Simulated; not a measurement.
Crystal: Tl3Ge.

```
CELL_PARAMETERS angstrom
4.81852 0.00000 0.00000
0.00000 4.81852 0.00000
0.00000 0.00000 4.81852
ATOMIC_POSITIONS crystal
Tl 0.50000 0.50000 0.00000
Tl 0.50000 0.00000 0.50000
Tl 0.00000 0.50000 0.50000
Ge 0.00000 0.00000 0.00000
```

The cell comes from a database or a generator and needn't be the stable form of this composition.

| Property | Result |
| --- | --- |
| Program | unnamed code |
| Task | single point |
| Functional | PBE |
| Potentials or basis | built-in PAW |
| Cutoff | 420 eV (not typed: the program's choice for these potentials) |
| k mesh | 6 × 6 × 6 |
| Occupations | fermi-dirac, width 0.05 eV |
| Spin | no spin polarisation |

On this cell: pressure 0.2 GPa; largest force zero by symmetry; band gap on the k mesh none (metal or under the smearing width).

The same run follows on a disturbed copy (atoms moved at random, drawn with an rms of 0.05 Å):

```
CELL_PARAMETERS angstrom
4.81852 0.00000 0.00000
0.00000 4.81852 0.00000
0.00000 0.00000 4.81852
ATOMIC_POSITIONS crystal
Tl 0.49685 0.50840 0.01297
Tl 0.50504 0.99333 0.50197
Tl 0.00163 0.49106 0.50685
Ge 0.00528 0.99767 0.01273
```

**Question.** What changes?

**Answer.** The energy (extrapolated to zero smearing) moves by +2.0 meV/atom; pressure 0.3 GPa; largest force 0.172 eV/Å; band gap on the k mesh none (metal or under the smearing width).

Forces in eV/Å, atoms in the order of the input:
```
Tl   0.038 -0.107 -0.129
Tl  -0.014  0.095  0.094
Tl  -0.011  0.004  0.062
Ge  -0.013  0.008 -0.027
```

Run times: of two timed runs behind this (PBE single point; inputs of 4 atoms), the shorter took 6.8 s of wall time and the longer 33 s, on 2 threads of Intel Xeon at 2.5 GHz (Skylake/Cascade Lake). Launch command: `dft run input.yaml --threads 2 --pin off --max-ram 5120MiB --backend cpu --events-out ev --progress --plain --runs-dir out`. The hosts were shared, so the times are rough. The program was a development build.
